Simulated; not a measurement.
# Mn2N3: a trial structure relaxed, part 4 of 4

The task: take a trial cell of Mn2N3 to zero force and stress.

DFT PBE, scalar-relativistic, plane waves, PAW. The steps go on from the part before.

### Step 5. Full relaxation

The end of the coarse run is made exact in the group found at a tolerance of 0.06 Å and reduced to its primitive cell.

input.yaml reads:

```yaml
crystal:
  lattice:
    - [3.7021313866, 0.0, 0.0]
    - [0.0, 3.7021313866, 0.0]
    - [0.0, 0.0, 3.7021313866]
  atoms:
    - { symbol: Mn, position: [0.5, 0.5, 0.5], spin: 3.16 }
    - { symbol: Mn, position: [0.0, 0.0, 0.0], spin: 3.16 }
    - { symbol: "N", position: [0.5, 0.0, 0.0], spin: -0.4 }
    - { symbol: "N", position: [0.0, 0.5, 0.0], spin: -0.4 }
    - { symbol: "N", position: [0.0, 0.0, 0.5], spin: -0.4 }
basis:
  ecutwfc: 420
kpoints:
  mp_grid: { grid: [10, 10, 10] }
hamiltonian:
  xc: pbe
scf:
  occupations: { method: gaussian, width: 0.1 }
output:
  forces: true
  stress: true
  eigenvalues: true
  populations: true
magnetization:
  spin_polarized: true
relax:
  adjacent_minimum: "off"
  f_tol: 0.01
  max_steps: 80
  cell: { stress_tol: 0.05 }
```

On the command line:

```sh
$ dft run input.yaml --threads 1 --pin off --max-ram 2560MiB --backend cpu --events-out ev --progress --plain --runs-dir out
```

Output:

```text
Warning: RAYON_NUM_THREADS=1 ignored (pool sized by the plan → 1); use --threads N
Engine: dft, aarch64-unknown-linux-gnu
Pseudopotentials: kind: paw
Pseudopotential: Mn, paw, valence charge 15, recommended cutoff 420 eV (normal), Mn.paw
Pseudopotential: N, paw, valence charge 5, recommended cutoff 420 eV (normal), N.paw
Functional definition: PBE
  parameter kappa = 0.804
  parameter beta = 0.06672455060314922
  exchange = pbe_x(kappa = kappa, mu = beta*pi^2/3)
  correlation = pbe_c(beta = beta)
Crystal: 5 atoms, lattice volume = 50.741 Å³
Basis set: ecut = 420 eV, 1021 PW (Γ), exchange–correlation on 50×50×50 points (8 copies of the dense FFT grid, shifted against one another)
Bands: 32, of which v1, the nominal top of the filled ones, is band 23 counted from 1 (22 counted from 0)
Symmetry: 48 space group operations
Space group: Pm-3m (ITA 221), of the structure as read, at distance tolerance 3.7e-5 Å
Magnetic group: BNS 221.92 (UNI 1594), of the structure as read, at distance tolerance 3.7e-5 Å
k-points: 56 of 1000
Non-local potential: Mn, projectors of the file, l = 0: 3, l = 1: 2, l = 2: 3, l = 3: 1
Non-local potential: N, projectors of the file, l = 0: 2, l = 1: 2, l = 2: 1
PAW form: soft (Blöchl's): semilocal exchange-correlation on the pseudo side does not see the compensation charge
PAW one-centre angular grid: Mn, 590 points (default); XC on 64 Gauss nodes
PAW one-centre angular grid: N, 110 points (default); XC on 64 Gauss nodes
Initial density: superposition of atomic densities (chi_scale 0.1, normalization cell, long waves kept (reshape's long-wave potential 0.01 eV rms))
Starting moments: Σ|m| = 7.52 μB on 5 of 5 sites
Initial wavefunctions: pseudopotential atomic-orbital guess
Functional: x = pbe(κ = 0.804, μ = 0.2195149727645171), c = pbe(β = 0.06672455060314922)
SCF iter   1: F=—  HF=-8938.405376 eV  |F-HF|=—  |Δ(HF+E_count)|=         —  Δρ=1.06e-1 (↑1.06e-1 ↓4.49e-2)  dr2=8.51e0  dr2_m=8.57e-1  M=4.680 μB ∫|m|=7.063 μB  β_m=0.30  ethr=3.10e-3  ⟨swp⟩=4.7  Hψ=11768  notcnv=0
Mixer restart at iter 1: flushing history
preconditioner: auto → Kerker (q_TF=auto, 2.674 Å⁻¹)  [metal: Δε(μ)=0.004 eV  Ē_g=8.885 eV  σ=0.100 eV  W_gap=0.02  n_scr=18 (ndim 8)  ℏωp=28.1 eV  f_vac=0.000  D(μ)=4.45/eV (n_scr^D=56)]
spin=Collinear: Kerker preconditioning applied to the charge; magnetization (m = ρ↑ − ρ↓) channel mixes plain (no charge-response kernel on spin).
SCF iter   2: F=—  HF=-8940.292678 eV  |F-HF|=—  |Δ(HF+E_count)|=    1.89e0  Δρ=4.89e-2 (↑4.89e-2 ↓3.02e-2)  dr2=1.15e0  dr2_m=4.52e-1  M=4.796 μB ∫|m|=7.186 μB  β_m=0.39  ethr=3.10e-3  ⟨swp⟩=2.8  Hψ=7727  notcnv=0  defer=159
SCF iter   3: F=—  HF=-8943.304452 eV  |F-HF|=—  |Δ(HF+E_count)|=    3.01e0  Δρ=3.13e-2 (↑2.75e-2 ↓3.13e-2)  dr2=3.20e-1  dr2_m=3.29e-1  M=4.848 μB ∫|m|=7.343 μB  β_m=0.69  ethr=2.55e-3  ⟨swp⟩=2.0  Hψ=5076  notcnv=0  defer=150
SCF iter   4: F=—  HF=-8945.018542 eV  |F-HF|=—  |Δ(HF+E_count)|=    1.71e0  Δρ=2.76e-2 (↑1.17e-2 ↓2.76e-2)  dr2=4.37e-1  dr2_m=1.60e-1  M=4.820 μB ∫|m|=7.567 μB  β_m=0.68  ethr=7.11e-4  ⟨swp⟩=2.3  Hψ=6013  notcnv=0  defer=149
SCF iter   5: F=—  HF=-8945.244156 eV  |F-HF|=—  |Δ(HF+E_count)|=   2.26e-1  Δρ=2.05e-2 (↑2.05e-2 ↓4.06e-3)  dr2=1.71e-1  dr2_m=4.08e-2  M=4.689 μB ∫|m|=7.649 μB  β_m=0.70  ethr=7.11e-4  ⟨swp⟩=2.5  Hψ=6528  notcnv=0  defer=152
SCF iter   6: F=—  HF=-8945.254662 eV  |F-HF|=—  |Δ(HF+E_count)|=         —  Δρ=1.77e-2 (↑1.77e-2 ↓1.36e-2)  dr2=9.85e-2  dr2_m=8.76e-2  M=4.539 μB ∫|m|=7.395 μB  β_m=0.70  ethr=3.80e-4  ⟨swp⟩=2.2  Hψ=7421  notcnv=0  defer=160
Mixer restart at iter 6: flushing history
SCF iter   7: F=—  HF=-8945.289471 eV  |F-HF|=—  |Δ(HF+E_count)|=   3.48e-2  Δρ=5.53e-3 (↑4.58e-3 ↓5.53e-3)  dr2=7.74e-3  dr2_m=8.87e-3  M=4.532 μB ∫|m|=7.381 μB  β_m=0.73  ethr=2.19e-4  ⟨swp⟩=2.2  Hψ=6703  notcnv=0  defer=157
SCF iter   8: F=—  HF=-8945.289458 eV  |F-HF|=—  |Δ(HF+E_count)|=   1.32e-5  Δρ=7.98e-3 (↑7.98e-3 ↓4.11e-3)  dr2=2.38e-2  dr2_m=1.35e-2  M=4.538 μB ∫|m|=7.252 μB  β_m=0.73  ethr=1.72e-5  ⟨swp⟩=2.0  Hψ=7317  notcnv=0  defer=153
SCF iter   9: F=—  HF=-8945.284041 eV  |F-HF|=—  |Δ(HF+E_count)|=   5.42e-3  Δρ=2.25e-3 (↑2.25e-3 ↓7.57e-4)  dr2=2.64e-3  dr2_m=3.80e-4  M=4.541 μB ∫|m|=7.254 μB  β_m=0.71  ethr=1.72e-5  ⟨swp⟩=2.0  Hψ=6895  notcnv=0  defer=150
SCF iter  10: F=—  HF=-8945.284797 eV  |F-HF|=—  |Δ(HF+E_count)|=   7.56e-4  Δρ=8.92e-4 (↑8.92e-4 ↓5.69e-4)  dr2=6.71e-4  dr2_m=1.65e-5  M=4.539 μB ∫|m|=7.244 μB  β_m=0.80  ethr=5.88e-6  ⟨swp⟩=2.2  Hψ=6687  notcnv=0  defer=148
SCF iter  11: F=—  HF=-8945.285167 eV  |F-HF|=—  |Δ(HF+E_count)|=   3.70e-4  Δρ=2.74e-4 (↑1.82e-4 ↓2.74e-4)  dr2=6.59e-5  dr2_m=1.52e-5  M=4.540 μB ∫|m|=7.244 μB  β_m=0.90  ethr=1.49e-6  ⟨swp⟩=2.4  Hψ=5706  notcnv=0  defer=148
SCF iter  12: F=—  HF=-8945.286452 eV  |F-HF|=—  |Δ(HF+E_count)|=   1.28e-3  Δρ=1.20e-4 (↑1.20e-4 ↓6.53e-5)  dr2=2.94e-6  dr2_m=3.18e-6  M=4.540 μB ∫|m|=7.241 μB  β_m=0.95  ethr=1.46e-7  ⟨swp⟩=2.3  Hψ=5286  notcnv=0  defer=148
SCF iter  13: F=—  HF=-8945.286452 eV  |F-HF|=—  |Δ(HF+E_count)|=   8.46e-8  Δρ=5.01e-5 (↑5.01e-5 ↓1.03e-5)  dr2=1.29e-6  dr2_m=2.37e-7  M=4.540 μB ∫|m|=7.239 μB  β_m=0.97  ethr=6.54e-9  ⟨swp⟩=2.0  Hψ=5752  notcnv=0  defer=148
SCF iter  14: F=—  HF=-8945.286452 eV  |F-HF|=—  |Δ(HF+E_count)|=   5.51e-8  Δρ=3.87e-6 (↑2.94e-6 ↓3.87e-6)  dr2=6.61e-9  dr2_m=2.56e-9  M=4.540 μB ∫|m|=7.239 μB  β_m=0.99  ethr=2.87e-9  ⟨swp⟩=2.3  Hψ=5349  notcnv=0  defer=148
SCF iter  15: F=—  HF=-8945.286452 eV  |F-HF|=—  |Δ(HF+E_count)|=   1.42e-8  Δρ=6.45e-6 (↑6.45e-6 ↓1.66e-6)  dr2=2.83e-8  dr2_m=3.05e-9  M=4.540 μB ∫|m|=7.239 μB  β_m=0.99  ethr=1.47e-11  ⟨swp⟩=2.0  Hψ=6043  notcnv=0  defer=148
SCF iter  16: F=-8945.286452 eV  HF=-8945.286452 eV  |F-HF|=9.85e-9  |Δ(HF+E_count)|=  5.57e-10  Δρ=3.37e-6 (↑3.37e-6 ↓1.29e-6)  dr2=1.08e-8  dr2_m=5.41e-10  M=4.540 μB ∫|m|=7.239 μB  ethr=1.47e-11  ⟨swp⟩=5.5  Hψ=12356  notcnv=0
SCF 1 converged in 16 iterations: F = -8945.286452 eV  dr2 = 1.08e-8
relax step   1: F+E_penalty+E_count = -8945.28645208 eV  Δ(F+E_penalty+E_count) = +0.000e0 eV  max|allowed force component| = 2.932e-29 eV/Å  Δτ_max = 0.0000 Å  P = -1.449 GPa  Ω = 50.741 Å³  (16 SCF iters, dr2 threshold 1.00e-7 eV, accepted)
[... 16 lines left out ...]
relax step   2: F+E_penalty+E_count = -8945.28874066 eV  Δ(F+E_penalty+E_count) = -2.289e-3 eV  max|allowed force component| = 1.108e-29 eV/Å  Δτ_max = 0.0000 Å  P = -0.641 GPa  Ω = 50.515 Å³  energy of the carried Pulay correction = +8.141e-4 eV  (9 SCF iters, dr2 threshold 5.00e-7 eV, accepted)
[... 12 lines left out ...]
relax step   3: F+E_penalty+E_count = -8945.28973376 eV  Δ(F+E_penalty+E_count) = -9.931e-4 eV  max|allowed force component| = 6.269e-29 eV/Å  Δτ_max = 0.0000 Å  P = +0.014 GPa  Ω = 50.337 Å³  energy of the carried Pulay correction = +1.458e-3 eV  (8 SCF iters, dr2 threshold 5.00e-7 eV, accepted)
[... 15 lines left out ...]
relax step   4: F+E_penalty+E_count = -8945.28826018 eV  Δ(F+E_penalty+E_count) = +1.474e-3 eV  max|allowed force component| = 2.750e-29 eV/Å  Δτ_max = 0.0000 Å  P = -0.033 GPa  Ω = 50.337 Å³  stress off target by 3.26e-2 GPa  SCF on the basis re-selected at this cell (its energy is not comparable with the rows above)  (11 SCF iters)
basis re-selected at this cell: Δ(F+E_penalty+E_count) = +1.474e-3 eV, ΔP = -0.047 GPa vs the last step (what re-selecting the basis moved, of the pressure what is left beyond the Pulay correction that the steps carried, after the strain that the cell walked since its last selection, with what the two solves' SCF thresholds leave and, on support functions, any second-order correction that the steps lacked; it is no measure of the basis error at this ecutwfc). This SCF's stress stands 3.26e-2 GPa from its target on what of the cell is left free (relax.cell.stress_tol is 5.00e-2 GPa) and its largest allowed force component is 2.75e-29 eV/Å (relax.f_tol is 1.00e-2 eV/Å): within both
SCF converged after 11 iterations
Magnetization: 4.5411 μB (24.7705 up, 20.2295 down)
Absolute magnetization: 7.1525 μB (∫|ρ↑−ρ↓|, with the PAW one-centre terms)
Spin contamination: 0.9359 ħ² per cell (⟨S²⟩ above its minimum at these occupations)
Per-site moments (μB) at R_I (Å): [(4.152571617155364, 1.076970529849987), (1.268162431741784, 0.7615331647949949), (-0.3534423635219428, 0.7615331647949949), (-0.353442363521942, 0.7615331647949949), (-0.35344236352194236, 0.7615331647949949)]
Free energy (F): -8945.288260 eV
Harris-Foulkes:  -8945.288260 eV  (|F-HF|=2.91e-11)
Internal energy: -8945.263661 eV  (E = F + TS)
E sigma→0 (E₀):  -8945.275961 eV
Entropy (-TS):   -0.024599 eV (-4.920 meV/atom)
Fermi energy:    12.391287 eV
--- Per-component energies (eV) ---
  E_band       = -518.122103
  E_kinetic    = 984.485554
  E_local      = -4630.881620  (includes V_loc(G=0)·N_el)
  E_nonlocal   = 622.555253
  E_hartree    = 1833.698994
  E_xc         = -403.240097
  E_vxc        = -514.294043  (∫ρ·V_xc dr)
  E_paw        = -2977.846355  (= ΣΔE_a)
  E_vpaw       = -647.385216  (= ΣTr[D̂ρ^β])
  E_aug_tail   = 0.000242  (compensation charges beyond the density's cutoff)
  E_ewald      = -4374.035632
  E_smearing   = -0.024599  (= −TS)
  E_closure    = -0.000000  (closes the sum)
  Σ components = -8945.288260   (vs F -8945.288260, Δ=0.00e0)
--- Forces (eV/Å), atoms counted from 1 ---
  atom   1  Mn     0.00000000     0.00000000     0.00000000
  atom   2  Mn    -0.00000000    -0.00000000    -0.00000000
  atom   3  N      0.00000000     0.00000000    -0.00000000
  atom   4  N     -0.00000000     0.00000000     0.00000000
  atom   5  N      0.00000000     0.00000000     0.00000000
  max |Σ_I F_I| component: 3.08e-29 eV/Å
--- Stress (GPa, compression-positive) ---
       -0.032608       0.000000      -0.000000
        0.000000      -0.032608       0.000000
       -0.000000       0.000000      -0.032608
  P = ⅓ Tr σ = -0.0326 GPa (-0.326 kbar)
--- Band table (eV; the first three rows and the last of 112) ---
  k-point 0 ↑: bands = ["-69.6688", "-69.0279", "-38.3978", "-38.3978", "-38.3978", "-37.7610", "-37.7610", "-37.7610", "-4.0766", "-1.0181", "-1.0181", "7.6174", "7.6174", "7.6174", "9.0968", "9.0968", "9.0968", "9.2297", "9.2297", "10.1027", "10.1027", "10.1027", "11.6918", "11.6918", "11.6918", "12.5583", "12.5583", "12.5583", "12.8424", "12.8424", "14.3845", "23.7220"]
[... 3 lines left out ...]
--- Relaxed structure (3 steps of the walk, 3 accepted, 1 SCFs on fresh bases) ---
  F+E_penalty+E_count = -8945.28826018 eV   max|allowed force component| = 2.750e-29 eV/Å   (the final SCF, on the basis selected at the relaxed cell)
  cell:  # Å, volume = 50.3367 Å³
    - [3.692282011127248, -4.293218834363213e-34, 1.7654357823549661e-34]
    - [-4.293218834363213e-34, 3.692282011127248, 1.6049416203226965e-35]
    - [1.7654357823549661e-34, 1.6049416203226965e-35, 3.692282011127248]
  atoms:
    - { symbol: Mn, position: [0.49999999999999994, 0.49999999999999994, 0.49999999999999994] }
    - { symbol: Mn, position: [-1.0837956931404692e-37, -3.942825761456596e-49, -3.1159126165575586e-37] }
    - { symbol: N, position: [0.49999999999999994, 3.386861539424008e-38, -4.0642338467240086e-38] }
    - { symbol: N, position: [-1.0837956923123772e-37, 0.49999999999999994, -4.064233846723808e-38] }
    - { symbol: N, position: [4.335182771300134e-37, 3.386861539915596e-38, 0.49999999999999994] }
--- Löwdin populations: 5 sites ---
  site symbol       q [e]    m [muB]
     0     Mn     13.7527     4.4058
     1     Mn     14.0860     1.4449
     2      N      5.6624    -0.4490
     3      N      5.6624    -0.4490
     4      N      5.6624    -0.4490
  spilling = 0.003870 (of n_electrons = 45.000000)
```

It took 70 s on 1 thread of Arm Neoverse V1, shared host; peak memory 0.42 GiB.

The steps of the relaxation:

```csv
step,E - E(step 1) (eV/cell),largest force component (eV/Å),pressure (GPa),volume (Å³)
1,0.0000,0.0000,-1.45,50.74
2,-0.0023,0.0000,-0.64,50.51
3,-0.0033,0.0000,0.01,50.34
4,-0.0018,0.0000,-0.03,50.34
```

Step 1 is the start. Step 4 repeats the geometry before it on a plane-wave basis chosen anew for that cell, so its energy need not be comparable with the rows above.

|  | before | after | change |
| --- | --- | --- | --- |
| a (Å) | 3.702 | 3.692 | -0.3 % |
| b (Å) | 3.702 | 3.692 | -0.3 % |
| c (Å) | 3.702 | 3.692 | -0.3 % |
| volume (Å³/atom) | 10.15 | 10.07 | -0.8 % |
| shortest distance (Å) | 1.851 | 1.846 | -0.3 % |
| space group (0.01 Å) | Pm-3m | Pm-3m | same |

The run keeps the 48 symmetry operations of the start, so it could not have lowered the symmetry.

By site:

| atom | moment in the atom's sphere (μB) | Löwdin electrons |
| --- | --- | --- |
| Mn1 | 4.15 | 13.75 |
| Mn2 | 1.27 | 14.09 |
| N3 | -0.35 | 5.66 |
| N4 | -0.35 | 5.66 |
| N5 | -0.35 | 5.66 |

The Löwdin counts miss 0.17 of the 45 electrons, which the atomic orbitals do not span, so they are no charges.

### Step 6. Results

This closing draws on all 4 parts. Changes of volume or cell count from the first structure of part 1.

| quantity | value |
| --- | --- |
| symmetry at the end (tolerance 0.05 Å) | space group Pm-3m (No. 221) |
| conventional cell | a = 3.692 Å, b = 3.692 Å, c = 3.692 Å, α = 90.00°, β = 90.00°, γ = 90.00° |
| volume | 10.07 Å³/atom |
| energy over the elements (uncorrected; H, N, O, F and Cl as molecules) | +0.90 eV/atom |
| gap on the mesh | none (metal) |
| total moment | 4.54 μB/cell |

**Reading.** The space group Pm-3m (No. 221) is kept, and the volume per atom shrinks by 11.5 % from the first guess. The formation energy is positive, so the separate elements lie lower. No finished test with a distortion of lower symmetry is shown, so the end may be a saddle point. Other magnetic orders were not searched.
